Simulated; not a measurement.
# HTe (doublet): PBE, BLYP, r2SCAN, B97M-V, PBE0, B3LYP, wB97M-V, B2PLYP over vertical spin and charge gaps, def2-QZVPP

Aim: run HTe (doublet) with these functionals over vertical spin and charge gaps, and hold them against the top wave-function level at the same points.

Method: def2-QZVPP, all electrons in the functionals, frozen cores in the correlation of double hybrids and RPA; program: unnamed code, Gaussian basis.

The runs, in order: PBE, BLYP, r2SCAN, B97M-V, PBE0, B3LYP, wB97M-V, B2PLYP, at charge 0, doublet; charge 0, quartet; charge 1, singlet; charge 1, triplet.

8 further runs of the same task are left out: 8 set aside as unsound or not needed.

### Step 1. What is computed

The geometry is a PBE0/def2-TZVP stationary point (not a proven minimum). No spin-orbit coupling is included. Elements past krypton take def2 core potentials.

2 atoms, charge 0, spin multiplicity 2.

Atoms are counted from 1 here; the program's logs count them from 0.

Bond lengths: Te1–H2 1.659 Å.

No dispersion term is added; B97M-V, wB97M-V hold VV10 nonlocal correlation. B3LYP takes the VWN-RPA correlation.

The geometry shown and the zero of energy belong to the point charge 0, doublet. The yardstick, RCCSD(T), and other wave-function levels (R restricted, U unrestricted, valence and pair active spaces) come from earlier runs.

### Step 2. PBE, charge 0, doublet

in.yaml reads:

```yaml
crystal:
  periodic: [false, false, false]
  atoms:
    - {symbol: Te, position_ang: [0.000000, 0.000000, 0.000000]}
    - {symbol: H, position_ang: [0.000000, 0.000000, 1.658800]}
basis:
  gaussian: {orbitals: "def2-QZVPP.json"}
magnetization: {spin_polarized: true, initial_magnetization: 1}
hamiltonian: {xc: {name: PBE}}
output: {orbitals: {seedname: orbitals}}
```

Launch:

```bash
$ dft run in.yaml --threads 1 --pin off --events-out ev --progress --plain --max-ram 2393MiB
```

Log (excerpt; [...] marks lines left out):

```text
Functional definition: PBE
  name "PBE"
  cite "Perdew, Burke & Ernzerhof, Phys. Rev. Lett. 77, 3865 (1996) doi:10.1103/PhysRevLett.77.3865"
  parent pbe
[...]
471 factors; their error is unknown
[...]
mean field -7308.55679740 eV, -268.5845083868 hartree, gradient 1.2e-5 eV, S^2 0.753240; 1 other end points of the search recorded, 0 dependent functions left out
reference -7308.55682706 eV, -268.5845094766 hartree; 13, 12 occupied and 99, 100 virtual orbitals, 471 factors
Total energy: -7308.55682706 eV, -268.5845094766 hartree
```

Run time: 2.7 s. Hardware: 1 thread of Arm Neoverse V1, shared host.

From the report: ⟨S²⟩ of the determinant 0.753 (pure doublet: 0.75).

### Step 3. PBE, charge 0, quartet

in.yaml: that of step 2 with these lines changed.

```diff
@@ -7,3 +7,3 @@
   gaussian: {orbitals: "def2-QZVPP.json"}
-magnetization: {spin_polarized: true, initial_magnetization: 1}
+magnetization: {spin_polarized: true, initial_magnetization: 3}
 hamiltonian: {xc: {name: PBE}}
```

Same command.

Log (excerpt; [...] marks lines left out):

```text
Functional definition: PBE
  name "PBE"
  cite "Perdew, Burke & Ernzerhof, Phys. Rev. Lett. 77, 3865 (1996) doi:10.1103/PhysRevLett.77.3865"
  parent pbe
[...]
471 factors; their error is unknown
[...]
mean field -7304.60456278 eV, -268.4392664433 hartree, gradient 1.9e-5 eV, S^2 3.751974; 0 other end points of the search recorded, 0 dependent functions left out
reference -7304.60459664 eV, -268.4392676875 hartree; 14, 11 occupied and 98, 101 virtual orbitals, 471 factors
Total energy: -7304.60459664 eV, -268.4392676875 hartree
```

It took 1.9 s on 1 thread of Arm Neoverse V1, shared host.

From the report: ⟨S²⟩ of the determinant 3.752 (pure quartet: 3.75).

From charge 0, doublet: +3.952 eV.

### Step 4. PBE, charge 1, singlet

in.yaml: that of step 3 with these lines changed.

```diff
@@ -7,3 +7,4 @@
   gaussian: {orbitals: "def2-QZVPP.json"}
-magnetization: {spin_polarized: true, initial_magnetization: 3}
+total_charge: 1
+magnetization: {spin_polarized: true, initial_magnetization: 0}
 hamiltonian: {xc: {name: PBE}}
```

Launched as before.

Log (excerpt; [...] marks lines left out):

```text
Functional definition: PBE
  name "PBE"
  cite "Perdew, Burke & Ernzerhof, Phys. Rev. Lett. 77, 3865 (1996) doi:10.1103/PhysRevLett.77.3865"
  parent pbe
[...]
471 factors; their error is unknown
[...]
mean field -7299.34781512 eV, -268.2460845302 hartree, gradient 2.0e-5 eV, S^2 1.004885; 6 other end points of the search recorded, 0 dependent functions left out
reference -7299.34785017 eV, -268.2460858180 hartree; 12, 12 occupied and 100, 100 virtual orbitals, 471 factors
Total energy: -7299.34785017 eV, -268.2460858180 hartree
```

It took 9 s on 1 thread of Arm Neoverse V1, shared host.

From the report: ⟨S²⟩ of the determinant 1.005 (pure singlet: 0.00). The determinant is far from a pure spin state, so its energy mixes those of several spin states (harmless only where they are near-degenerate, as at dissociation).

From charge 0, doublet: +9.209 eV.

### Step 5. PBE, charge 1, triplet

in.yaml: that of step 4 with these lines changed.

```diff
@@ -8,3 +8,3 @@
 total_charge: 1
-magnetization: {spin_polarized: true, initial_magnetization: 0}
+magnetization: {spin_polarized: true, initial_magnetization: 2}
 hamiltonian: {xc: {name: PBE}}
```

Launched as before.

Log (excerpt; [...] marks lines left out):

```text
Functional definition: PBE
  name "PBE"
  cite "Perdew, Burke & Ernzerhof, Phys. Rev. Lett. 77, 3865 (1996) doi:10.1103/PhysRevLett.77.3865"
  parent pbe
[...]
471 factors; their error is unknown
[...]
mean field -7299.70548118 eV, -268.2592285153 hartree, gradient 3.2e-5 eV, S^2 2.004562; 0 other end points of the search recorded, 0 dependent functions left out
reference -7299.70551824 eV, -268.2592298772 hartree; 13, 11 occupied and 99, 101 virtual orbitals, 471 factors
Total energy: -7299.70551824 eV, -268.2592298772 hartree
```

Wall time 1.8 s (1 thread of Arm Neoverse V1, shared host).

From the report: ⟨S²⟩ of the determinant 2.005 (pure triplet: 2.00).

From charge 0, doublet: +8.851 eV.

### Step 6. BLYP, charge 0, doublet

in.yaml reads:

```yaml
crystal:
  periodic: [false, false, false]
  atoms:
    - {symbol: Te, position_ang: [0.000000, 0.000000, 0.000000]}
    - {symbol: H, position_ang: [0.000000, 0.000000, 1.658800]}
basis:
  gaussian: {orbitals: "def2-QZVPP.json"}
magnetization: {spin_polarized: true, initial_magnetization: 1}
hamiltonian: {xc: {name: BLYP}}
```

Same command.

Log (excerpt; [...] marks lines left out):

```text
Functional definition: BLYP
  name "BLYP"
  cite "Becke, Phys. Rev. A 38, 3098 (1988) doi:10.1103/PhysRevA.38.3098"
  cite "Lee, Yang & Parr, Phys. Rev. B 37, 785 (1988) doi:10.1103/PhysRevB.37.785"
[...]
471 factors; their error is unknown
[...]
mean field -7307.47072291 eV, -268.5445958853 hartree, gradient 1.5e-5 eV, S^2 0.752163; 1 other end points of the search recorded, 0 dependent functions left out
reference -7307.47095068 eV, -268.5446042558 hartree; 13, 12 occupied and 99, 100 virtual orbitals, 471 factors
Total energy: -7307.47095068 eV, -268.5446042558 hartree
```

Wall time 2.8 s (1 thread of Arm Neoverse V1, shared host).

From the report: ⟨S²⟩ of the determinant 0.752 (pure doublet: 0.75).

### Step 7. BLYP, charge 0, quartet

in.yaml: that of step 6 with these lines changed.

```diff
@@ -7,3 +7,3 @@
   gaussian: {orbitals: "def2-QZVPP.json"}
-magnetization: {spin_polarized: true, initial_magnetization: 1}
+magnetization: {spin_polarized: true, initial_magnetization: 3}
 hamiltonian: {xc: {name: BLYP}}
```

Launched as before.

Log (excerpt; [...] marks lines left out):

```text
Functional definition: BLYP
  name "BLYP"
  cite "Becke, Phys. Rev. A 38, 3098 (1988) doi:10.1103/PhysRevA.38.3098"
  cite "Lee, Yang & Parr, Phys. Rev. B 37, 785 (1988) doi:10.1103/PhysRevB.37.785"
[...]
471 factors; their error is unknown
[...]
mean field -7303.41042536 eV, -268.3953827025 hartree, gradient 1.3e-5 eV, S^2 3.751474; 0 other end points of the search recorded, 0 dependent functions left out
reference -7303.41065977 eV, -268.3953913170 hartree; 14, 11 occupied and 98, 101 virtual orbitals, 471 factors
Total energy: -7303.41065977 eV, -268.3953913170 hartree
```

It took 1.8 s on 1 thread of Arm Neoverse V1, shared host.

From the report: ⟨S²⟩ of the determinant 3.751 (pure quartet: 3.75).

From charge 0, doublet: +4.060 eV.

### Step 8. BLYP, charge 1, singlet

in.yaml: that of step 7 with these lines changed.

```diff
@@ -7,3 +7,4 @@
   gaussian: {orbitals: "def2-QZVPP.json"}
-magnetization: {spin_polarized: true, initial_magnetization: 3}
+total_charge: 1
+magnetization: {spin_polarized: true, initial_magnetization: 0}
 hamiltonian: {xc: {name: BLYP}}
```

The command is unchanged.

Log (excerpt; [...] marks lines left out):

```text
Functional definition: BLYP
  name "BLYP"
  cite "Becke, Phys. Rev. A 38, 3098 (1988) doi:10.1103/PhysRevA.38.3098"
  cite "Lee, Yang & Parr, Phys. Rev. B 37, 785 (1988) doi:10.1103/PhysRevB.37.785"
[...]
471 factors; their error is unknown
[...]
mean field -7298.38271305 eV, -268.2106176832 hartree, gradient 2.7e-5 eV, S^2 1.003386; 6 other end points of the search recorded, 0 dependent functions left out
reference -7298.38295124 eV, -268.2106264365 hartree; 12, 12 occupied and 100, 100 virtual orbitals, 471 factors
Total energy: -7298.38295124 eV, -268.2106264365 hartree
```

Run time: 8.5 s. Hardware: 1 thread of Arm Neoverse V1, shared host.

From the report: ⟨S²⟩ of the determinant 1.003 (pure singlet: 0.00). The determinant is far from a pure spin state, so its energy mixes those of several spin states (harmless only where they are near-degenerate, as at dissociation).

From charge 0, doublet: +9.088 eV.

### Step 9. BLYP, charge 1, triplet

in.yaml: that of step 8 with these lines changed.

```diff
@@ -8,3 +8,3 @@
 total_charge: 1
-magnetization: {spin_polarized: true, initial_magnetization: 0}
+magnetization: {spin_polarized: true, initial_magnetization: 2}
 hamiltonian: {xc: {name: BLYP}}
```

Launched as before.

Log (excerpt; [...] marks lines left out):

```text
Functional definition: BLYP
  name "BLYP"
  cite "Becke, Phys. Rev. A 38, 3098 (1988) doi:10.1103/PhysRevA.38.3098"
  cite "Lee, Yang & Parr, Phys. Rev. B 37, 785 (1988) doi:10.1103/PhysRevB.37.785"
[...]
471 factors; their error is unknown
[...]
mean field -7298.65479014 eV, -268.2206163316 hartree, gradient 2.3e-5 eV, S^2 2.002989; 0 other end points of the search recorded, 0 dependent functions left out
reference -7298.65503052 eV, -268.2206251656 hartree; 13, 11 occupied and 99, 101 virtual orbitals, 471 factors
Total energy: -7298.65503052 eV, -268.2206251656 hartree
```

It took 2.1 s on 1 thread of Arm Neoverse V1, shared host.

From the report: ⟨S²⟩ of the determinant 2.003 (pure triplet: 2.00).

From charge 0, doublet: +8.816 eV.

### Step 10. r2SCAN, charge 0, doublet

in.yaml reads:

```yaml
crystal:
  periodic: [false, false, false]
  atoms:
    - {symbol: Te, position_ang: [0.000000, 0.000000, 0.000000]}
    - {symbol: H, position_ang: [0.000000, 0.000000, 1.658800]}
basis:
  gaussian: {orbitals: "def2-QZVPP.json"}
magnetization: {spin_polarized: true, initial_magnetization: 1}
hamiltonian: {xc: {name: r2SCAN}}
```

The command is unchanged.

Log (excerpt; [...] marks lines left out):

```text
Functional definition: r2SCAN
  name "r2SCAN"
  cite "Furness, Kaplan, Ning, Perdew & Sun, J. Phys. Chem. Lett. 11, 8208 (2020) doi:10.1021/acs.jpclett.0c02405"
  cite "Furness, Kaplan, Ning, Perdew & Sun, J. Phys. Chem. Lett. 11, 9248 (2020) doi:10.1021/acs.jpclett.0c03077"
  parent r2scan
[...]
471 factors; their error is unknown
[...]
mean field -7311.69164084 eV, -268.6997117582 hartree, gradient 5.2e-5 eV, S^2 0.756429; 1 other end points of the search recorded, 0 dependent functions left out
reference -7311.69165434 eV, -268.6997122542 hartree; 13, 12 occupied and 99, 100 virtual orbitals, 471 factors
Total energy: -7311.69165434 eV, -268.6997122542 hartree
```

Wall time 6 s (1 thread of Arm Neoverse V1, shared host).

From the report: ⟨S²⟩ of the determinant 0.756 (pure doublet: 0.75).

### Step 11. r2SCAN, charge 0, quartet

in.yaml: that of step 10 with these lines changed.

```diff
@@ -7,3 +7,3 @@
   gaussian: {orbitals: "def2-QZVPP.json"}
-magnetization: {spin_polarized: true, initial_magnetization: 1}
+magnetization: {spin_polarized: true, initial_magnetization: 3}
 hamiltonian: {xc: {name: r2SCAN}}
```

Same command.

Log (excerpt; [...] marks lines left out):

```text
Functional definition: r2SCAN
  name "r2SCAN"
  cite "Furness, Kaplan, Ning, Perdew & Sun, J. Phys. Chem. Lett. 11, 8208 (2020) doi:10.1021/acs.jpclett.0c02405"
  cite "Furness, Kaplan, Ning, Perdew & Sun, J. Phys. Chem. Lett. 11, 9248 (2020) doi:10.1021/acs.jpclett.0c03077"
  parent r2scan
[...]
471 factors; their error is unknown
[...]
mean field -7307.78212728 eV, -268.5560397847 hartree, gradient 4.1e-5 eV, S^2 3.755663; 0 other end points of the search recorded, 0 dependent functions left out
reference -7307.78214106 eV, -268.5560402911 hartree; 14, 11 occupied and 98, 101 virtual orbitals, 471 factors
Total energy: -7307.78214106 eV, -268.5560402911 hartree
```

Wall time 4.5 s (1 thread of Arm Neoverse V1, shared host).

From the report: ⟨S²⟩ of the determinant 3.756 (pure quartet: 3.75).

From charge 0, doublet: +3.910 eV.

### Step 12. r2SCAN, charge 1, singlet

in.yaml: that of step 11 with these lines changed.

```diff
@@ -7,3 +7,4 @@
   gaussian: {orbitals: "def2-QZVPP.json"}
-magnetization: {spin_polarized: true, initial_magnetization: 3}
+total_charge: 1
+magnetization: {spin_polarized: true, initial_magnetization: 0}
 hamiltonian: {xc: {name: r2SCAN}}
```

The command is unchanged.

Log (excerpt; [...] marks lines left out):

```text
Functional definition: r2SCAN
  name "r2SCAN"
  cite "Furness, Kaplan, Ning, Perdew & Sun, J. Phys. Chem. Lett. 11, 8208 (2020) doi:10.1021/acs.jpclett.0c02405"
  cite "Furness, Kaplan, Ning, Perdew & Sun, J. Phys. Chem. Lett. 11, 9248 (2020) doi:10.1021/acs.jpclett.0c03077"
  parent r2scan
[...]
471 factors; their error is unknown
[...]
mean field -7302.48730763 eV, -268.3614587519 hartree, gradient 2.4e-5 eV, S^2 1.011661; 4 other end points of the search recorded, 0 dependent functions left out
reference -7302.48732061 eV, -268.3614592287 hartree; 12, 12 occupied and 100, 100 virtual orbitals, 471 factors
Total energy: -7302.48732061 eV, -268.3614592287 hartree
```

Wall time 15 s (1 thread of Arm Neoverse V1, shared host).

From the report: ⟨S²⟩ of the determinant 1.012 (pure singlet: 0.00). The determinant is far from a pure spin state, so its energy mixes those of several spin states (harmless only where they are near-degenerate, as at dissociation).

From charge 0, doublet: +9.204 eV.

### Step 13. r2SCAN, charge 1, triplet

in.yaml: that of step 12 with these lines changed.

```diff
@@ -8,3 +8,3 @@
 total_charge: 1
-magnetization: {spin_polarized: true, initial_magnetization: 0}
+magnetization: {spin_polarized: true, initial_magnetization: 2}
 hamiltonian: {xc: {name: r2SCAN}}
```

Same command.

Log (excerpt; [...] marks lines left out):

```text
Functional definition: r2SCAN
  name "r2SCAN"
  cite "Furness, Kaplan, Ning, Perdew & Sun, J. Phys. Chem. Lett. 11, 8208 (2020) doi:10.1021/acs.jpclett.0c02405"
  cite "Furness, Kaplan, Ning, Perdew & Sun, J. Phys. Chem. Lett. 11, 9248 (2020) doi:10.1021/acs.jpclett.0c03077"
  parent r2scan
[...]
471 factors; their error is unknown
[...]
mean field -7302.84502801 eV, -268.3746047333 hartree, gradient 2.0e-5 eV, S^2 2.008954; 0 other end points of the search recorded, 0 dependent functions left out
reference -7302.84504126 eV, -268.3746052200 hartree; 13, 11 occupied and 99, 101 virtual orbitals, 471 factors
Total energy: -7302.84504126 eV, -268.3746052200 hartree
```

Run time: 4.5 s. Hardware: 1 thread of Arm Neoverse V1, shared host.

From the report: ⟨S²⟩ of the determinant 2.009 (pure triplet: 2.00).

From charge 0, doublet: +8.847 eV.

(Part 1 of 3 ends here.)
